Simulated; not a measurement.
# Al3CrN4: one candidate of a structure search, part 2 of 2

Where does this trial cell of Al3CrN4 go when cell and atoms are let free?

DFT PBE, scalar-relativistic, plane waves, PAW. Earlier steps stand in the parts before.

## (4) Final relaxation

The end of the coarse run is made exact in the group found at a tolerance of 0.06 Å and reduced to its primitive cell.

input.yaml reads:

```yaml
crystal:
  lattice:
    - [-2.0549864448, 2.0549864448, 4.0911141977]
    - [2.0549864448, -2.0549864448, 4.0911141977]
    - [2.0549864448, 2.0549864448, -4.0911141977]
  atoms:
    - { symbol: Al, position: [0.25, 0.75, 0.5] }
    - { symbol: Al, position: [0.75, 0.25, 0.5] }
    - { symbol: Al, position: [0.5, 0.5, 0.0] }
    - { symbol: Cr, position: [0.0, 0.0, 0.0], spin: 2.56 }
    - { symbol: "N", position: [0.0, 0.5, 0.5] }
    - { symbol: "N", position: [0.7460144928, 0.7460144928, 0.0] }
    - { symbol: "N", position: [0.5, 0.0, 0.5] }
    - { symbol: "N", position: [0.2539855072, 0.2539855072, 0.0] }
basis:
  ecutwfc: 420
kpoints:
  mp_grid: { grid: [12, 12, 12] }
hamiltonian:
  xc: pbe
scf:
  occupations: { method: gaussian, width: 0.01 }
output:
  forces: true
  stress: true
  eigenvalues: true
  populations: true
magnetization:
  spin_polarized: true
relax:
  adjacent_minimum: "off"
  f_tol: 0.01
  max_steps: 80
  cell: { stress_tol: 0.05 }
```

The run is started by

```bash
$ dft run input.yaml --threads 1 --pin off --max-ram 2560MiB --backend cpu --events-out ev --progress --plain --runs-dir out
```

Log (excerpt; [...] marks lines left out):

```text
Warning: RAYON_NUM_THREADS=1 ignored (pool sized by the plan → 1); use --threads N
[...]
Pseudopotentials: kind: paw
Pseudopotential: Al, paw, valence charge 3, recommended cutoff 420 eV (normal), Al.paw
Pseudopotential: Cr, paw, valence charge 14, recommended cutoff 420 eV (normal), Cr.paw
Pseudopotential: N, paw, valence charge 5, recommended cutoff 420 eV (normal), N.paw
Functional definition: PBE
[...]
Crystal: 8 atoms, lattice volume = 69.107 Å³
Basis set: ecut = 420 eV, 1329 PW (Γ), exchange–correlation on 72×72×72 points (8 copies of the dense FFT grid, shifted against one another)
Bands: 31, of which v1, the nominal top of the filled ones, is band 22 counted from 1 (21 counted from 0)
Symmetry: 16 space group operations
Space group: I4/mmm (ITA 139), of the structure as read, at distance tolerance 4.1e-5 Å
[...]
    - { symbol: Al, position: [0.7499999999999999, 0.24999999999999994, 0.49999999999999994] }
    - { symbol: Al, position: [0.4999999999999999, 0.4999999999999999, 6.397509291439694e-36] }
    - { symbol: Cr, position: [4.140842354048674e-22, 4.14084235404868e-22, 1.0568078532291913e-36] }
    - { symbol: N, position: [4.140842354048774e-22, 0.49999999999999994, 0.49999999999999994] }
    - { symbol: N, position: [0.7460074978189201, 0.7460074978189201, 1.6479514446558045e-35] }
    - { symbol: N, position: [0.49999999999999994, 4.1408423540487393e-22, 0.49999999999999994] }
    - { symbol: N, position: [0.2539925021810798, 0.2539925021810798, 8.648265876847107e-36] }
--- Löwdin populations: 8 sites ---
  site symbol       q [e]    m [muB]
     0     Al      1.9700     0.0227
     1     Al      1.9700     0.0227
     2     Al      1.9705     0.0215
     3     Cr     12.9608     2.7936
     4      N      5.9307     0.0366
     5      N      5.9705     0.0218
     6      N      5.9307     0.0366
     7      N      5.9705     0.0218
  spilling = 0.007584 (of n_electrons = 43.000000)
```

Wall time 4.4 min (1 thread of Arm Neoverse N1, shared host); peak memory 0.76 GiB.

Step by step:

| step | energy from step 1 (eV/cell) | largest force component (eV/Å) | pressure (GPa) | volume (Å³) |
| --- | --- | --- | --- | --- |
| 1 | 0.0000 | 0.0027 | 0.02 | 69.11 |
| 2 | 0.0000 | 0.0017 | 0.01 | 69.11 |
| 3 | 0.0000 | 0.0017 | 0.01 | 69.11 |

Step 1 is the start. Step 3 repeats the geometry before it on a plane-wave basis chosen anew for that cell, so its energy need not be comparable with the rows above.

Lengths and angles in the start's conventional setting:

|  | before | after | change |
| --- | --- | --- | --- |
| a (Å) | 4.110 | 4.110 | 0.0 % |
| b (Å) | 4.110 | 4.110 | 0.0 % |
| c (Å) | 8.182 | 8.182 | 0.0 % |
| volume (Å³/atom) | 8.64 | 8.64 | 0.0 % |
| shortest distance (Å) | 2.013 | 2.013 | 0.0 % |
| space group (0.01 Å) | I4/mmm | I4/mmm | same |

The run keeps the 16 symmetry operations of the start, so it could not have lowered the symmetry.

Per atom:

| atom | moment in the atom's sphere (μB) | Löwdin electrons |
| --- | --- | --- |
| Al1 | 0.01 | 1.97 |
| Al2 | 0.01 | 1.97 |
| Al3 | 0.01 | 1.97 |
| Cr4 | 2.33 | 12.96 |
| N5 | 0.03 | 5.93 |
| N6 | 0.02 | 5.97 |
| N7 | 0.03 | 5.93 |
| N8 | 0.02 | 5.97 |

The Löwdin counts miss 0.33 of the 43 electrons, which the atomic orbitals do not span, so they are no charges.

## (5) Changed: hubbard.sites [{species: Cr, l: d, u_eff: 8.0}], hubbard.double_counting fll

input.yaml reads:

```yaml
crystal:
  lattice:
    - [-2.0550616535, 2.0550616535, 4.0910265099]
    - [2.0550616535, -2.0550616535, 4.0910265099]
    - [2.0550616535, 2.0550616535, -4.0910265099]
  atoms:
    - { symbol: Al, position: [0.25, 0.75, 0.5] }
    - { symbol: Al, position: [0.75, 0.25, 0.5] }
    - { symbol: Al, position: [0.5, 0.5, 0.0] }
    - { symbol: Cr, position: [0.0, 0.0, 0.0], spin: 2.56 }
    - { symbol: "N", position: [0.0, 0.5, 0.5] }
    - { symbol: "N", position: [0.7460074978, 0.7460074978, 0.0] }
    - { symbol: "N", position: [0.5, 0.0, 0.5] }
    - { symbol: "N", position: [0.2539925022, 0.2539925022, 0.0] }
basis:
  ecutwfc: 420
kpoints:
  mp_grid: { grid: [12, 12, 12] }
hamiltonian:
  xc: pbe
  hubbard: { sites: [{ species: Cr, l: d, u_eff: 8.0 }], double_counting: fll }
scf:
  occupations: { method: gaussian, width: 0.01 }
output:
  forces: true
  eigenvalues: true
  stress: true
magnetization:
  spin_polarized: true
```

The run is started by

```bash
$ dft run input.yaml --threads 1 --pin off --max-ram 2560MiB --backend cpu --events-out ev --progress --plain --runs-dir out
```

Log:

```text
Warning: RAYON_NUM_THREADS=1 ignored (pool sized by the plan → 1); use --threads N
Al: projections on atomic orbitals take those of the free atom [Ne] 3s2 3p1, of charge +0.00 (hamiltonian.pseudopotentials.projection_atoms); the dataset's partial waves leave at most 3.3e-8 of an orbital's norm unspanned inside its sphere
Cr: projections on atomic orbitals take those of the free atom [Ne] 3s2 3p6 3d5 4s1, of charge +0.00 (hamiltonian.pseudopotentials.projection_atoms); the dataset's partial waves leave at most 7.0e-7 of an orbital's norm unspanned inside its sphere
N: projections on atomic orbitals take those of the free atom [He] 2s2 2p3, of charge +0.00 (hamiltonian.pseudopotentials.projection_atoms); the dataset's partial waves leave at most 9.3e-9 of an orbital's norm unspanned inside its sphere
[... 10 set-up lines as earlier in the session ...]
Crystal: 8 atoms, lattice volume = 69.110 Å³
Basis set: ecut = 420 eV, 1329 PW (Γ), exchange–correlation on 72×72×72 points (8 copies of the dense FFT grid, shifted against one another)
Bands: 31, of which v1, the nominal top of the filled ones, is band 22 counted from 1 (21 counted from 0)
[... 2 set-up lines as earlier in the session ...]
Magnetic group: BNS 139.531 (UNI 1191), of the structure as read, at distance tolerance 4.1e-5 Å
k-points: 163 of 1728
[... 7 set-up lines as earlier in the session ...]
Initial density: superposition of atomic densities (chi_scale 0.1, normalization cell, long waves kept (reshape's long-wave potential 0.01 eV rms))
Starting moments: Σ|m| = 2.56 μB on 1 of 8 sites
[... 2 set-up lines as earlier in the session ...]
SCF iter   1: F=—  HF=-6530.080947 eV  |F-HF|=—  |Δ(HF+E_count)|=         —  Δρ=7.02e-2 (↑5.70e-2 ↓7.02e-2)  dr2=1.05e1  dr2_m=4.77e-1  M=3.000 μB ∫|m|=3.576 μB  β_m=1.00  ethr=3.10e-3  ⟨swp⟩=7.5  Hψ=47255  notcnv=0  defer=4
preconditioner: auto → none  [insulator: Δε(μ)=0.010 eV  Ē_g=13.300 eV  σ=0.010 eV  W_gap=0.53  n_scr=14 (ndim 8)  ℏωp=26.4 eV  f_vac=0.000  D(μ)=0.65/eV (n_scr^D=0)  ε∞_Penn≈4.9]
SCF iter   2: F=—  HF=-6528.615978 eV  |F-HF|=—  |Δ(HF+E_count)|=    1.46e0  Δρ=2.81e-2 (↑2.81e-2 ↓2.11e-2)  dr2=1.07e0  dr2_m=6.46e-2  M=3.000 μB ∫|m|=3.890 μB  β_m=1.00  ethr=3.10e-3  ⟨swp⟩=2.9  Hψ=22031  notcnv=0  defer=1107
preconditioner: auto → Kerker (q_TF=auto, 2.521 Å⁻¹)  [metal: Δε(μ)=0.009 eV  Ē_g=12.858 eV  σ=0.010 eV  W_gap=0.41  n_scr=14 (ndim 8)  ℏωp=26.4 eV  f_vac=0.000  D(μ)=0.51/eV (n_scr^D=0)]
spin=Collinear: Kerker preconditioning applied to the charge; magnetization (m = ρ↑ − ρ↓) channel mixes plain (no charge-response kernel on spin).
SCF iter   3: F=—  HF=-6528.908605 eV  |F-HF|=—  |Δ(HF+E_count)|=   2.93e-1  Δρ=1.53e-2 (↑1.53e-2 ↓1.49e-2)  dr2=3.73e-1  dr2_m=2.37e-3  M=3.000 μB ∫|m|=3.849 μB  β_m=0.30  ethr=2.48e-3  ⟨swp⟩=2.2  Hψ=12955  notcnv=0  defer=1105
SCF iter   4: F=—  HF=-6529.177808 eV  |F-HF|=—  |Δ(HF+E_count)|=   2.69e-1  Δρ=1.00e-2 (↑1.00e-2 ↓8.77e-3)  dr2=9.54e-2  dr2_m=6.53e-3  M=3.000 μB ∫|m|=3.788 μB  β_m=0.30  ethr=8.67e-4  ⟨swp⟩=2.5  Hψ=16402  notcnv=0  defer=1105
SCF iter   5: F=—  HF=-6529.343437 eV  |F-HF|=—  |Δ(HF+E_count)|=   1.66e-1  Δρ=4.80e-3 (↑4.80e-3 ↓1.91e-3)  dr2=1.26e-2  dr2_m=5.32e-3  M=3.000 μB ∫|m|=3.744 μB  β_m=0.30  ethr=2.22e-4  ⟨swp⟩=2.2  Hψ=16527  notcnv=0  defer=1111
SCF iter   6: F=—  HF=-6529.441753 eV  |F-HF|=—  |Δ(HF+E_count)|=   9.83e-2  Δρ=4.75e-3 (↑4.75e-3 ↓1.59e-3)  dr2=1.19e-2  dr2_m=5.53e-3  M=3.000 μB ∫|m|=3.707 μB  β_m=0.30  ethr=2.94e-5  ⟨swp⟩=2.9  Hψ=16331  notcnv=0  defer=1103
SCF iter   7: F=—  HF=-6529.497905 eV  |F-HF|=—  |Δ(HF+E_count)|=   5.62e-2  Δρ=4.42e-3 (↑4.42e-3 ↓1.51e-3)  dr2=1.10e-2  dr2_m=5.09e-3  M=3.000 μB ∫|m|=3.674 μB  β_m=0.30  ethr=2.77e-5  ⟨swp⟩=2.3  Hψ=13909  notcnv=0  defer=1102
SCF iter   8: F=—  HF=-6529.532525 eV  |F-HF|=—  |Δ(HF+E_count)|=   3.46e-2  Δρ=3.97e-3 (↑2.30e-3 ↓3.97e-3)  dr2=2.58e-2  dr2_m=1.02e-3  M=3.000 μB ∫|m|=3.679 μB  β_m=1.00  ethr=2.56e-5  ⟨swp⟩=3.2  Hψ=20538  notcnv=0  defer=1092
SCF iter   9: F=—  HF=-6529.545250 eV  |F-HF|=—  |Δ(HF+E_count)|=   1.27e-2  Δρ=1.89e-3 (↑3.25e-4 ↓1.89e-3)  dr2=1.96e-3  dr2_m=7.03e-4  M=3.000 μB ∫|m|=3.631 μB  β_m=0.30  ethr=2.56e-5  ⟨swp⟩=2.4  Hψ=18184  notcnv=0  defer=1065
SCF iter  10: F=—  HF=-6529.556489 eV  |F-HF|=—  |Δ(HF+E_count)|=   1.12e-2  Δρ=1.96e-3 (↑1.96e-3 ↓1.27e-3)  dr2=5.22e-4  dr2_m=1.63e-3  M=3.000 μB ∫|m|=3.603 μB  β_m=0.30  ethr=4.55e-6  ⟨swp⟩=2.3  Hψ=12853  notcnv=0  defer=1057
SCF iter  11: F=—  HF=-6529.564664 eV  |F-HF|=—  |Δ(HF+E_count)|=   8.17e-3  Δρ=2.09e-3 (↑2.09e-3 ↓1.20e-3)  dr2=7.63e-4  dr2_m=1.71e-3  M=3.000 μB ∫|m|=3.583 μB  β_m=0.30  ethr=1.21e-6  ⟨swp⟩=2.4  Hψ=15426  notcnv=0  defer=1047
SCF iter  12: F=—  HF=-6529.569946 eV  |F-HF|=—  |Δ(HF+E_count)|=   5.28e-3  Δρ=1.46e-3 (↑1.46e-3 ↓1.43e-3)  dr2=1.82e-5  dr2_m=1.31e-3  M=3.000 μB ∫|m|=3.568 μB  β_m=0.30  ethr=1.21e-6  ⟨swp⟩=2.2  Hψ=18314  notcnv=0  defer=1048
SCF iter  13: F=—  HF=-6529.573728 eV  |F-HF|=—  |Δ(HF+E_count)|=   3.78e-3  Δρ=1.71e-3 (↑6.57e-4 ↓1.71e-3)  dr2=1.02e-3  dr2_m=8.69e-4  M=3.000 μB ∫|m|=3.557 μB  β_m=0.30  ethr=4.23e-8  ⟨swp⟩=3.1  Hψ=22117  notcnv=0  defer=1048
SCF iter  14: F=—  HF=-6529.575891 eV  |F-HF|=—  |Δ(HF+E_count)|=   2.16e-3  Δρ=1.55e-3 (↑1.55e-3 ↓1.16e-3)  dr2=1.16e-4  dr2_m=1.17e-3  M=3.000 μB ∫|m|=3.540 μB  β_m=0.30  ethr=4.23e-8  ⟨swp⟩=2.5  Hψ=19460  notcnv=0  defer=1046
Mixer restart at iter 14: flushing history
spin-set hold released at iteration 14 (site moments contracting): the magnetisation degrees of freedom join the quasi-Newton model from the next iteration; the mixer history was flushed
SCF iter  15: F=—  HF=-6529.577882 eV  |F-HF|=—  |Δ(HF+E_count)|=   1.99e-3  Δρ=1.64e-3 (↑1.64e-3 ↓9.79e-4)  dr2=3.73e-4  dr2_m=1.08e-3  M=3.000 μB ∫|m|=3.526 μB  β_m=0.53  ethr=4.23e-8  ⟨swp⟩=2.1  Hψ=16728  notcnv=0  defer=1046
SCF iter  16: F=—  HF=-6529.581943 eV  |F-HF|=—  |Δ(HF+E_count)|=   4.06e-3  Δρ=8.79e-4 (↑8.79e-4 ↓7.47e-4)  dr2=1.48e-4  dr2_m=3.97e-4  M=3.000 μB ∫|m|=3.487 μB  β_m=0.82  ethr=4.23e-8  ⟨swp⟩=3.0  Hψ=22789  notcnv=0  defer=1046
SCF iter  17: F=—  HF=-6529.583397 eV  |F-HF|=—  |Δ(HF+E_count)|=   1.45e-3  Δρ=2.61e-4 (↑2.61e-4 ↓2.00e-4)  dr2=2.66e-5  dr2_m=3.11e-5  M=3.000 μB ∫|m|=3.444 μB  β_m=0.91  ethr=4.23e-8  ⟨swp⟩=3.1  Hψ=22467  notcnv=0  defer=1042
SCF iter  18: F=—  HF=-6529.583468 eV  |F-HF|=—  |Δ(HF+E_count)|=   7.06e-5  Δρ=1.40e-4 (↑1.40e-4 ↓1.25e-4)  dr2=4.61e-5  dr2_m=4.77e-7  M=3.000 μB ∫|m|=3.438 μB  β_m=0.96  ethr=4.23e-8  ⟨swp⟩=2.1  Hψ=17376  notcnv=0  defer=1037
SCF iter  19: F=—  HF=-6529.583460 eV  |F-HF|=—  |Δ(HF+E_count)|=   7.19e-6  Δρ=2.76e-5 (↑2.53e-5 ↓2.76e-5)  dr2=1.89e-6  dr2_m=3.27e-8  M=3.000 μB ∫|m|=3.437 μB  β_m=0.98  ethr=4.23e-8  ⟨swp⟩=2.2  Hψ=14541  notcnv=0  defer=1037
SCF iter  20: F=—  HF=-6529.583460 eV  |F-HF|=—  |Δ(HF+E_count)|=   2.20e-7  Δρ=1.08e-5 (↑1.08e-5 ↓9.20e-6)  dr2=2.58e-7  dr2_m=2.46e-9  M=3.000 μB ∫|m|=3.436 μB  β_m=0.82  ethr=4.40e-9  ⟨swp⟩=2.1  Hψ=13852  notcnv=0  defer=1036
iter 21 met the thresholds in force, and the SCF goes on: an eigenvalue changes by 0.10 meV, over its tolerance of 0.07 meV (output.eigenvalues, Limitations)
SCF iter  21: F=-6529.583460 eV  HF=-6529.583460 eV  |F-HF|=6.76e-9  |Δ(HF+E_count)|=   7.12e-8  Δρ=2.47e-6 (↑2.47e-6 ↓1.23e-6)  dr2=1.10e-8  dr2_m=7.99e-10  M=3.000 μB ∫|m|=3.436 μB  β_m=0.91  ethr=2.33e-10  ⟨swp⟩=10.1  Hψ=45899  notcnv=0
iter 22 met the thresholds in force, and the SCF goes on: an eigenvalue changes by 0.12 meV, over its tolerance of 0.06 meV (output.eigenvalues, Limitations)
SCF iter  22: F=-6529.583460 eV  HF=-6529.583460 eV  |F-HF|=1.21e-9  |Δ(HF+E_count)|=  6.46e-10  Δρ=9.39e-7 (↑9.39e-7 ↓4.60e-7)  dr2=1.77e-9  dr2_m=1.07e-10  M=3.000 μB ∫|m|=3.436 μB  β_m=1.00  ethr=2.56e-11  ⟨swp⟩=1.3  Hψ=26163  notcnv=0
Mixer restart at iter 22: flushing history
SCF iter  23: F=-6529.583460 eV  HF=-6529.583460 eV  |F-HF|=6.82e-9  |Δ(HF+E_count)|=   2.04e-9  Δρ=1.52e-6 (↑1.50e-6 ↓1.52e-6)  dr2=7.49e-9  dr2_m=5.08e-11  M=3.000 μB ∫|m|=3.436 μB  ethr=4.11e-12  ⟨swp⟩=1.0  Hψ=27858  notcnv=0
SCF 1 converged in 23 iterations: F = -6529.583460 eV  dr2 = 7.49e-9
Symmetry: 8 space group operations
k-points: 242 of 1728
Initial density: read from a saved state, or passed on in memory by an earlier SCF of this step, an earlier step, the calling program or the single point that the run made first
Starting moments: Σ|m| = 2.56 μB on 1 of 8 sites; this step starts from the density that it was given
Initial wavefunctions: those read from a saved state, or passed on in memory by an earlier step or the calling program
iter 1 solved again at ethr=1.74e-11 eV; its pass at ethr=2.33e-6 eV (dr2=7.48e-9 eV) is discarded
SCF iter   1: F=—  HF=-6529.583460 eV  |F-HF|=—  |Δ(HF+E_count)|=         —  Δρ=1.52e-6 (↑1.50e-6 ↓1.52e-6)  dr2=7.48e-9  dr2_m=5.05e-11  M=3.000 μB ∫|m|=3.436 μB  ethr=1.74e-11  ⟨swp⟩=1.0  Hψ=80013  notcnv=0
preconditioner: auto → none  [insulator: Δε(μ)=1.292 eV  Ē_g=13.045 eV  σ=0.010 eV  W_gap=1.00  n_scr=14 (ndim 8)  ℏωp=26.4 eV  f_vac=0.000  D(μ)=0.00/eV (n_scr^D=0)  ε∞_Penn≈5.1]
SCF iter   2: F=-6529.583460 eV  HF=-6529.583460 eV  |F-HF|=4.05e-8  |Δ(HF+E_count)|=   9.90e-9  Δρ=4.09e-6 (↑4.09e-6 ↓3.44e-6)  dr2=4.47e-8  dr2_m=3.17e-10  M=3.000 μB ∫|m|=3.436 μB  ethr=1.74e-11  ⟨swp⟩=1.0  Hψ=57355  notcnv=0
SCF 2 converged in 2 iterations: F = -6529.583460 eV  dr2 = 4.47e-8
SCF converged after 23 iterations
an eigenvalue changed by more than its tolerance at an iteration that met the thresholds in force, so the SCF went on 2 times, its first undamped step at iteration 22: the last check found none over its tolerance
Magnetization: 3.0000 μB (23.0000 up, 20.0000 down)
Absolute magnetization: 3.4400 μB (∫|ρ↑−ρ↓|, with the PAW one-centre terms)
Spin contamination: 0.0723 ħ² per cell (⟨S²⟩ above its minimum at these occupations)
Per-site moments (μB) at R_I (Å): [(0.004533092213986668, 0.843774217666875), (0.004533092213986658, 0.843774217666875), (-0.00022882990706174145, 0.8302991359855217), (2.601739432972349, 0.8477129320687501), (-0.05322308210211756, 0.843774217666875), (-0.02789215477306047, 0.8302991359855217), (-0.05322308210211792, 0.843774217666875), (-0.027892154773060465, 0.8302991359855217)]
Free energy (F): -6529.583460 eV
Harris-Foulkes:  -6529.583460 eV  (|F-HF|=6.82e-9)
Internal energy: -6529.583460 eV  (E = F + TS)
E sigma→0 (E₀):  -6529.583460 eV
Fermi energy:    12.901659 eV
--- Per-component energies (eV) ---
  E_band       = -89.743772
  E_kinetic    = 958.052113
  E_local      = -2552.123907  (includes V_loc(G=0)·N_el)
  E_nonlocal   = 288.297779
  E_hartree    = 1067.363858
  E_xc         = -508.311835
  E_vxc        = -582.949622  (∫ρ·V_xc dr)
  E_hubbard    = 4.075884  (on-site DFT+U / exact-exchange correction)
  E_vhub       = -9.543734  (the Hubbard potential's part of the band-sum identity)
  E_paw        = -3106.816933  (= ΣΔE_a)
  E_vpaw       = -326.202564  (= ΣTr[D̂ρ^β])
  E_aug_tail   = 0.000676  (compensation charges beyond the density's cutoff)
  E_ewald      = -2680.121096
  E_smearing   = -0.000000  (= −TS)
  E_closure    = -0.000000  (closes the sum)
  Σ components = -6529.583460   (vs F -6529.583460, Δ=0.00e0)
--- Forces (eV/Å), atoms counted from 1 ---
  atom   1  Al     0.00000000    -0.00000000     0.00000000
  atom   2  Al    -0.00000000     0.00000000     0.00000000
  atom   3  Al    -0.00000000     0.00000000    -0.00000000
  atom   4  Cr     0.00000000     0.00000000     0.00000000
  atom   5  N      0.00000000     0.00000000    -0.00000000
  atom   6  N     -0.00000000     0.00000000    -0.25009149
  atom   7  N     -0.00000000     0.00000000     0.00000000
  atom   8  N     -0.00000000     0.00000000     0.25009149
  max |Σ_I F_I| component: 1.08e-17 eV/Å
--- Stress (GPa, compression-positive) ---
        4.440357      -0.000000       0.000000
       -0.000000       4.440357       0.000000
       -0.000000      -0.000000       4.415400
  P = ⅓ Tr σ = 4.4320 GPa (44.320 kbar)
--- Band table (eV; the first three rows and the last of 326) ---
  k-point 0 ↑: bands = ["-60.8366", "-32.1904", "-32.1843", "-32.1843", "-4.7945", "-1.1213", "-1.1078", "-0.7785", "4.9881", "4.9881", "5.5002", "6.2668", "7.3103", "7.3103", "8.2393", "8.3415", "8.6548", "8.6548", "9.8216", "9.8216", "12.1695", "12.2556", "12.2556", "13.6156", "13.8330", "16.8259", "18.2526", "19.1411", "19.7780", "22.6044", "22.6044"]
  k-point 1 ↑: bands = ["-60.8366", "-32.1903", "-32.1846", "-32.1845", "-4.7026", "-1.1621", "-1.0849", "-0.8702", "4.7577", "5.0350", "5.6670", "5.9220", "7.2211", "7.4564", "8.2984", "8.6735", "8.7569", "8.8786", "9.4711", "9.7826", "11.8295", "11.9868", "12.0948", "14.0109", "14.0556", "17.1448", "18.5255", "19.4677", "19.8290", "22.0716", "22.6510"]
  k-point 2 ↑: bands = ["-60.8366", "-32.1903", "-32.1852", "-32.1851", "-4.4330", "-1.2690", "-1.0978", "-1.0369", "4.2518", "5.0934", "5.1827", "6.1854", "7.1682", "7.8459", "8.3346", "8.5935", "9.0554", "9.1734", "9.4890", "9.6843", "10.9864", "11.6352", "11.8812", "14.4400", "14.9054", "17.7531", "19.1306", "20.0326", "20.4069", "21.2218", "21.9560"]
  k-point 162 ↓: bands = ["-57.6753", "-29.0968", "-29.0968", "-29.0686", "-3.3311", "-3.1555", "-1.1643", "-0.9495", "5.4798", "5.4798", "8.0945", "8.3478", "9.3646", "9.6947", "9.6947", "9.9841", "10.4870", "10.4870", "11.0722", "11.0722", "15.9410", "16.3774", "16.3774", "16.6919", "16.7695", "16.9251", "18.4978", "19.4641", "19.5665", "20.9139", "20.9139"]
Occupation matrices written to <dir>
```

It took 4.8 min on 1 thread of Arm Neoverse N1, shared host; peak memory 1.1 GiB.

| run | ending | energy change | pressure (GPa) | gap (eV) | abs. moment (μB) | force (eV/Å) | cycles | time |
| --- | --- | --- | --- | --- | --- | --- | --- | --- |
| step 4 | converged | 0 | 0.0 | 0.11 | 3.14 | 0.00 | - | 4.4 min |
| variant | converged | +559.5 meV/atom (U changed: no physical gain or loss) | 4.4 | 1.29 | 3.44 | 0.25 | 23 | 4.8 min |

Changing the Hubbard U moves the energy by +559.5 meV/atom, and the pressure goes from 0.0 to 4.4 GPa, the gap on the mesh goes from 0.11 to 1.29 eV, the absolute moment goes from 3.14 to 3.44 μB and the largest force goes from 0.00 to 0.25 eV/Å. The U term adds an energy of its own, so the shift says nothing about which run is better. U shifts the shell's levels, filled ones down and empty ones up, which widens the gap here and enlarges the moments.

## (6) Results

What follows sums up all 2 parts. Changes of volume or cell count from the first structure of part 1.

```
                                                              quantity                                                                      value
                                symmetry at the end (tolerance 0.02 Å)                                               space group I4/mmm (No. 139)
                                                     conventional cell  a = 4.110 Å, b = 4.110 Å, c = 8.182 Å, α = 90.00°, β = 90.00°, γ = 90.00°
                                                                volume                                                               8.64 Å³/atom
energy over the elements (uncorrected; H, N, O, F and Cl as molecules)                                                              -0.97 eV/atom
                                                       gap on the mesh                                                                    0.11 eV
                                                          total moment                                                               3.00 μB/cell
```

The space group I4/mmm (No. 139) is kept, and the volume per atom shrinks by 30.7 % from the first guess. It lies below the elements, which doesn't yet make it stable: competing phases were not computed in this session. No finished test with a distortion of lower symmetry is shown, so the end may be a saddle point. Other magnetic orders were not searched.
